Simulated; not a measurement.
# CoNi2Se4: densities and their differences, part 2 of 3

For CoNi2Se4 at its listed geometry, this session asks how the density differs from that of free atoms, which states sit where, how compression changes the bonding charge, how the density follows a moved atom and where an added electron goes.

DFT PBEsol, scalar-relativistic, plane waves, PAW.

### Step 5. The cell at 90 % of its volume

Fractional coordinates and the k mesh are kept.

File input.yaml:

```yaml
crystal:
  lattice:
    - [0.0, 3.50619401, 0.0]
    - [-2.9853636579, 0.0, 5.149051437]
    - [5.7885076078, -1.753097005, 0.0]
  atoms:
    - { symbol: Co, position: [0.259914, 0.27858, 0.519828] }
    - { symbol: Ni, position: [0.997999, 0.002441, 0.995998] }
    - { symbol: Ni, position: [0.740306, 0.722271, 0.480612] }
    - { symbol: Se, position: [0.12335, 0.453767, 0.2467] }
    - { symbol: Se, position: [0.877768, 0.535972, 0.755536] }
    - { symbol: Se, position: [0.364215, 0.026265, 0.72843] }
    - { symbol: Se, position: [0.636448, 0.980705, 0.272896] }
basis:
  ecutwfc: 420
  fft_grid_basis: typed
kpoints:
  mp_grid: { grid: [8, 6, 8] }
hamiltonian:
  xc: pbesol
scf:
  occupations: { method: gaussian, width: 0.05 }
output:
  forces: true
  stress: true
  eigenvalues: true
  bader: true
  write_density: true
  volumetric_format: npy
  elf: true
```

On the command line:

```console
dft run input.yaml --threads 2 --pin off --max-ram 4096MiB --backend cpu --events-out ev --progress --plain --runs-dir out
```

Standard output:

```text
Warning: RAYON_NUM_THREADS=2 ignored (pool sized by the plan → 2); use --threads N
Engine: dft, aarch64-unknown-linux-gnu
Pseudopotentials: kind: paw
Pseudopotential: Co, paw, valence charge 17, recommended cutoff 420 eV (normal), Co.paw
Pseudopotential: Ni, paw, valence charge 18, recommended cutoff 420 eV (normal), Ni.paw
Pseudopotential: Se, paw, valence charge 16, recommended cutoff 420 eV (normal), Se.paw
Functional definition: PBEsol
  exchange = pbesol_x
  correlation = pbesol_c
Crystal: 7 atoms, lattice volume = 104.503 Å³
Basis set: ecut = 420 eV, 2045 PW (Γ), exchange–correlation on 48×80×90 points (8 copies of the dense FFT grid, shifted against one another)
Bands: 71, of which v1, the nominal top of the filled ones, is band 59 counted from 1 (58 counted from 0)
Symmetry: 2 space group operations
Space group: Cm (ITA 8), of the structure as read, at distance tolerance 4.7e-5 Å
k-points: 114 of 384 (time reversal used)
Non-local potential: Co, projectors of the file, l = 0: 3, l = 1: 2, l = 2: 3, l = 3: 1
Non-local potential: Ni, projectors of the file, l = 0: 3, l = 1: 2, l = 2: 3, l = 3: 1
Non-local potential: Se, projectors of the file, l = 0: 2, l = 1: 2, l = 2: 3, l = 3: 1
PAW form: soft (Blöchl's): semilocal exchange-correlation on the pseudo side does not see the compensation charge
PAW frozen core: Co, regenerated for the run's functional, and the local potential with it (the file was generated under x = pbe(κ = 0.804, μ = 0.2195149727645171), c = pbe(β = 0.06672455060314922))
PAW frozen core: Ni, regenerated for the run's functional, and the local potential with it (the file was generated under x = pbe(κ = 0.804, μ = 0.2195149727645171), c = pbe(β = 0.06672455060314922))
PAW frozen core: Se, regenerated for the run's functional, and the local potential with it (the file was generated under x = pbe(κ = 0.804, μ = 0.2195149727645171), c = pbe(β = 0.06672455060314922))
PAW one-centre angular grid: Co, 590 points (default); XC on 64 Gauss nodes
PAW one-centre angular grid: Ni, 590 points (default); XC on 64 Gauss nodes
PAW one-centre angular grid: Se, 590 points (default); XC on 64 Gauss nodes
Initial density: superposition of atomic densities (neutral atoms: chi_scale 0, normalization atom), corrected by the library's trained network
Initial wavefunctions: pseudopotential atomic-orbital guess
Functional: x = pbesol(κ = 0.804, μ = 0.12345679012345678), c = pbesol(β = 0.046)
SCF iter   1: F=—  HF=-38401.966642 eV  |F-HF|=—  |Δ(HF+E_count)|=         —  Δρ=1.48e-2  dr2=1.21e-1  ethr=1.77e-3  ⟨swp⟩=5.9  Hψ=28820  notcnv=0  defer=15
preconditioner: auto → LDOS  [metal: Δε(μ)=0.014 eV  Ē_g=9.708 eV  σ=0.050 eV  W_gap=0.16  n_scr=38 (ndim 8)  ℏωp=26.4 eV  f_vac=0.021  D(μ)=3.74/eV (n_scr^D=34)  β→1.0]
SCF iter   2: F=—  HF=-38401.972741 eV  |F-HF|=—  |Δ(HF+E_count)|=   6.10e-3  Δρ=1.53e-2  dr2=1.26e-1  ethr=1.04e-4  ⟨swp⟩=3.0  Hψ=17042  notcnv=0  defer=880
SCF iter   3: F=—  HF=-38401.946831 eV  |F-HF|=—  |Δ(HF+E_count)|=   2.59e-2  Δρ=4.70e-3  dr2=1.47e-2  ethr=1.04e-4  ⟨swp⟩=3.0  Hψ=14511  notcnv=0  defer=880
SCF iter   4: F=—  HF=-38401.944821 eV  |F-HF|=—  |Δ(HF+E_count)|=   2.01e-3  Δρ=1.63e-3  dr2=1.96e-3  ethr=1.26e-5  ⟨swp⟩=2.0  Hψ=10131  notcnv=0  defer=880
SCF iter   5: F=—  HF=-38401.944553 eV  |F-HF|=—  |Δ(HF+E_count)|=   2.68e-4  Δρ=4.01e-4  dr2=1.32e-4  ethr=1.67e-6  ⟨swp⟩=2.0  Hψ=9461  notcnv=0  defer=880
SCF iter   6: F=—  HF=-38401.944540 eV  |F-HF|=—  |Δ(HF+E_count)|=   1.29e-5  Δρ=9.49e-5  dr2=7.33e-6  ethr=1.13e-7  ⟨swp⟩=2.0  Hψ=9780  notcnv=0  defer=880
SCF iter   7: F=—  HF=-38401.944542 eV  |F-HF|=—  |Δ(HF+E_count)|=   2.31e-6  Δρ=2.79e-5  dr2=4.02e-7  ethr=6.27e-9  ⟨swp⟩=2.0  Hψ=10377  notcnv=0  defer=880
SCF iter   8: F=-38401.944542 eV  HF=-38401.944542 eV  |F-HF|=3.59e-8  |Δ(HF+E_count)|=   1.05e-8  Δρ=1.07e-5  dr2=6.23e-8  ethr=8.55e-11  ⟨swp⟩=9.3  Hψ=41363  notcnv=0
SCF 1 converged in 8 iterations: F = -38401.944542 eV  dr2 = 6.23e-8
SCF converged after 8 iterations
Free energy (F): -38401.944542 eV
Harris-Foulkes:  -38401.944542 eV  (|F-HF|=3.59e-8)
Internal energy: -38401.939621 eV  (E = F + TS)
E sigma→0 (E₀):  -38401.942082 eV
Entropy (-TS):   -0.004921 eV (-0.703 meV/atom)
Fermi energy:    15.029169 eV
--- Per-component energies (eV) ---
  E_band       = -2167.251475
  E_kinetic    = 1510.838735
  E_local      = -20062.336244  (includes V_loc(G=0)·N_el)
  E_nonlocal   = -622.826590
  E_hartree    = 9258.991528
  E_xc         = -746.224126
  E_vxc        = -823.976791  (∫ρ·V_xc dr)
  E_paw        = -12157.372587  (= ΣΔE_a)
  E_vpaw       = -686.919277  (= ΣTr[D̂ρ^β])
  E_aug_tail   = -0.001294  (compensation charges beyond the density's cutoff)
  E_ewald      = -15587.625840
  E_core_change = 4.616799  (= ΣΔE_core)
  E_smearing   = -0.004921  (= −TS)
  E_closure    = 0.000000  (closes the sum)
  Σ components = -38401.944542   (vs F -38401.944542, Δ=0.00e0)
--- Forces (eV/Å), atoms counted from 1 ---
  atom   1  Co     0.10150802    -0.00000000    -0.08234384
  atom   2  Ni     0.01402224    -0.00000000    -0.10284811
  atom   3  Ni    -0.08722127     0.00000000     0.03521353
  atom   4  Se    -0.62441959     0.00000000     0.10984616
  atom   5  Se     0.58009081     0.00000000     0.10755592
  atom   6  Se     0.04912362     0.00000000     0.25555175
  atom   7  Se    -0.03306773    -0.00000000    -0.32300210
  max |Σ_I F_I| component: 3.61e-5 eV/Å
--- Stress (GPa, compression-positive) ---
        8.228646      -0.000000      -0.783999
       -0.000000      10.089000       0.000000
       -0.783985       0.000000       9.732140
  P = ⅓ Tr σ = 9.3499 GPa (93.499 kbar)
--- Band table (eV; the first three rows and the last of 114) ---
  k-point 0: bands = ["-88.4134", "-88.1937", "-79.6442", "-49.0069", "-48.9869", "-48.9478", "-48.8777", "-48.7330", "-48.6888", "-43.1342", "-43.1092", "-43.0970", "-33.6787", "-33.6765", "-33.6420", "-33.6411", "-33.6282", "-33.6214", "-33.6206", "-33.5916", "-33.5904", "-33.5796", "-33.5771", "-33.5748", "-33.5718", "-33.5444", "-33.5412", "-33.5377", "-33.5323", "-33.5104", "-33.4996", "-33.4917", "-1.4698", "1.0990", "1.2443", "1.6939", "7.0076", "7.2938", "8.0261", "10.0243", "10.1135", "10.5894", "11.1041", "11.2281", "11.4255", "12.2207", "12.5365", "12.5606", "12.7593", "12.8509", "12.9978", "13.3733", "13.3919", "13.9993", "14.1285", "14.4011", "14.7667", "15.0603", "15.6236", "15.6361", "16.3717", "16.9491", "16.9715", "18.9165", "19.4971", "19.5559", "20.8877", "22.1951", "22.3100", "22.5434", "22.6370"]
  k-point 1: bands = ["-88.4134", "-88.1937", "-79.6442", "-49.0069", "-48.9869", "-48.9478", "-48.8777", "-48.7330", "-48.6888", "-43.1342", "-43.1092", "-43.0970", "-33.6787", "-33.6765", "-33.6420", "-33.6411", "-33.6281", "-33.6215", "-33.6206", "-33.5916", "-33.5904", "-33.5796", "-33.5770", "-33.5748", "-33.5718", "-33.5444", "-33.5412", "-33.5378", "-33.5323", "-33.5104", "-33.4996", "-33.4917", "-1.3985", "1.0450", "1.2718", "1.4909", "7.2035", "7.4071", "8.2573", "10.0627", "10.1533", "10.6004", "11.0918", "11.1124", "11.4150", "12.1425", "12.5192", "12.5263", "12.6943", "12.7653", "13.0025", "13.3381", "13.3956", "13.6175", "14.1619", "14.5952", "14.5997", "15.1621", "15.4076", "15.8228", "16.2804", "16.9700", "17.0116", "18.8121", "19.1706", "19.9137", "21.0827", "22.2316", "22.3345", "22.8928", "23.0487"]
  k-point 2: bands = ["-88.4134", "-88.1937", "-79.6441", "-49.0069", "-48.9869", "-48.9478", "-48.8777", "-48.7330", "-48.6888", "-43.1342", "-43.1092", "-43.0970", "-33.6787", "-33.6765", "-33.6420", "-33.6411", "-33.6280", "-33.6216", "-33.6206", "-33.5916", "-33.5904", "-33.5796", "-33.5770", "-33.5748", "-33.5718", "-33.5444", "-33.5412", "-33.5378", "-33.5323", "-33.5104", "-33.4996", "-33.4917", "-1.1908", "0.9086", "1.0496", "1.3022", "7.3538", "8.0845", "8.8610", "10.1677", "10.2601", "10.6255", "10.8862", "11.0656", "11.2415", "11.9409", "12.2904", "12.4071", "12.6284", "12.6513", "12.9653", "13.1493", "13.4106", "13.4787", "13.6358", "14.3865", "14.6320", "15.0361", "15.4427", "16.0987", "16.2912", "16.9979", "17.0319", "18.8253", "19.5485", "19.8406", "21.5055", "22.0525", "22.3411", "23.0713", "23.1384"]
  k-point 113: bands = ["-88.4133", "-88.1936", "-79.6440", "-49.0068", "-48.9889", "-48.9476", "-48.8776", "-48.7349", "-48.6887", "-43.1339", "-43.1129", "-43.0968", "-33.6791", "-33.6751", "-33.6424", "-33.6410", "-33.6281", "-33.6207", "-33.6204", "-33.5916", "-33.5900", "-33.5802", "-33.5767", "-33.5754", "-33.5709", "-33.5442", "-33.5412", "-33.5363", "-33.5325", "-33.5111", "-33.5001", "-33.4902", "0.7850", "0.8196", "1.2600", "1.3642", "6.9883", "7.4235", "8.5892", "8.6364", "10.3804", "10.6043", "10.7711", "10.7923", "11.0092", "11.1473", "11.7239", "11.8257", "12.2638", "12.5833", "12.8495", "13.0205", "13.1720", "13.4160", "13.4991", "13.6692", "13.7576", "14.3111", "14.6842", "15.8925", "16.3879", "16.4120", "16.8890", "18.8498", "19.2238", "19.9269", "20.2613", "22.9471", "23.1840", "23.4130", "23.8443"]
--- Bader charges: 7 sites ---
  site symbol  charge [e]  shift [e]
     0     Co      0.3343     0.0099
     1     Ni      0.2919     0.0043
     2     Ni      0.2972     0.0033
     3     Se     -0.1939     0.0029
     4     Se     -0.2122     0.0047
     5     Se     -0.2516     0.0045
     6     Se     -0.2658     0.0055
  estimated error of the sums over rays = 4.8e-4 e
```

Wall time 93 s (2 threads of Arm Neoverse V1, shared host); peak memory 0.83 GiB.

Deformation density at this volume.

Deformation density in a lattice plane of the grid's cell (edges 3.51 and 6.05 Å, at 0.002 of the third edge), which holds Ni and Se.

Values in 10⁻³ e/Å³, 12 rows by 6 columns:
```
  68.61   12.56   11.23   -8.44   27.67 -104.27
   8.67   51.47  -16.77  -18.11   51.93    8.52
   8.34   -0.86  -20.63  -27.26   16.05   -2.75
 -10.24  -44.53  -30.06  -45.61  -10.87  -14.97
 -15.25  -39.31  -47.22  -25.74  -15.37  -17.15
  -7.24  -11.20  -11.20   -7.24  -16.95  -16.95
  -8.02  -10.71   -8.59  -20.01  -55.17  -39.99
  -2.94  -10.71   -3.44  -36.72  -31.21  -35.97
   7.24   -3.94   15.48  -27.72  -20.96   -0.73
   2.12    1.90   42.94  -22.38  -20.92   42.86
  62.54  -78.50   24.41   -8.47    9.96    6.06
 335.24  103.46    0.95   -6.74    0.95  103.46
```
Columns run along the first of these edges and rows up along the second, over one cell in 6 and 12 even steps from the bottom left corner. Atoms in the plane (fractional): Ni at (1.00, 1.00), Se at (0.36, 0.73), Se at (0.64, 0.27).

*Where does charge go when the atoms form this crystal?*

- Co–Se (2.28 Å): Δρ is +0.11 e/Å³ at the midpoint, where it peaks: covalent bond charge.
- Ni–Se (2.30 Å): Δρ is +0.1 e/Å³ at the midpoint, where it peaks: a build-up of bond charge, the mark of a shared pair.
- Ni–Se (2.35 Å): Δρ is +0.07 e/Å³ at the midpoint.
- In all about 0.18 e an atom is rearranged against the free atoms.
- Bader charges: Co +0.33, Ni +0.29 and Se −0.27 to −0.19 e.

### Step 6. Moving Ni2 by 0.05 Å

The shift is (0.000, 0.050, 0.000) Å; all periodic copies of the atom move with it.

File input.yaml:

```yaml
crystal:
  lattice:
    - [0.0, 3.63152, 0.0]
    - [-3.092073, 0.0, 5.3331]
    - [5.995413, -1.81576, 0.0]
  atoms:
    - { symbol: Co, position: [0.259914, 0.27858, 0.519828] }
    - { symbol: Ni, position: [1.0117673394, 0.002441, 0.995998] }
    - { symbol: Ni, position: [0.740306, 0.722271, 0.480612] }
    - { symbol: Se, position: [0.12335, 0.453767, 0.2467] }
    - { symbol: Se, position: [0.877768, 0.535972, 0.755536] }
    - { symbol: Se, position: [0.364215, 0.026265, 0.72843] }
    - { symbol: Se, position: [0.636448, 0.980705, 0.272896] }
basis:
  ecutwfc: 420
  fft_grid_basis: typed
kpoints:
  mp_grid: { grid: [8, 6, 8] }
hamiltonian:
  xc: pbesol
scf:
  occupations: { method: gaussian, width: 0.05 }
output:
  forces: true
  stress: true
  eigenvalues: true
  bader: true
  write_density: true
  volumetric_format: npy
```

On the command line:

```console
dft run input.yaml --threads 2 --pin off --max-ram 4096MiB --backend cpu --events-out ev --progress --plain --runs-dir out
```

Standard output, shortened:

```text
Warning: RAYON_NUM_THREADS=2 ignored (pool sized by the plan → 2); use --threads N
[...]
[... 5 set-up lines as earlier in the session ...]
[...]
Crystal: 7 atoms, lattice volume = 116.115 Å³
[...]
       -0.083785      -5.148769      -0.030962
       -0.076304      -0.030961      -4.849275
  P = ⅓ Tr σ = -5.0271 GPa (-50.271 kbar)
--- Band table (eV; the first three rows and the last of 196) ---
[...]
--- Bader charges: 7 sites ---
  site symbol  charge [e]  shift [e]
     0     Co      0.3933     0.0103
     1     Ni      0.3300     0.0049
     2     Ni      0.3415     0.0046
     3     Se     -0.2304     0.0039
     4     Se     -0.2494     0.0053
     5     Se     -0.2859     0.0049
     6     Se     -0.2990     0.0056
  estimated error of the sums over rays = 5.0e-4 e
```

Run time: 2 min. Hardware: 2 threads of Arm Neoverse V1, shared host; peak memory 1.2 GiB.

Change of the density less the rigid motion of the neutral atom's own density.

About 0.05 e is rearranged in the cell. 

The force on it changes by 0.15 eV/Å along the move, against it: a stiffness of about 3 eV/Å² for this sublattice shift.

(Continued in part 3 of 3.)
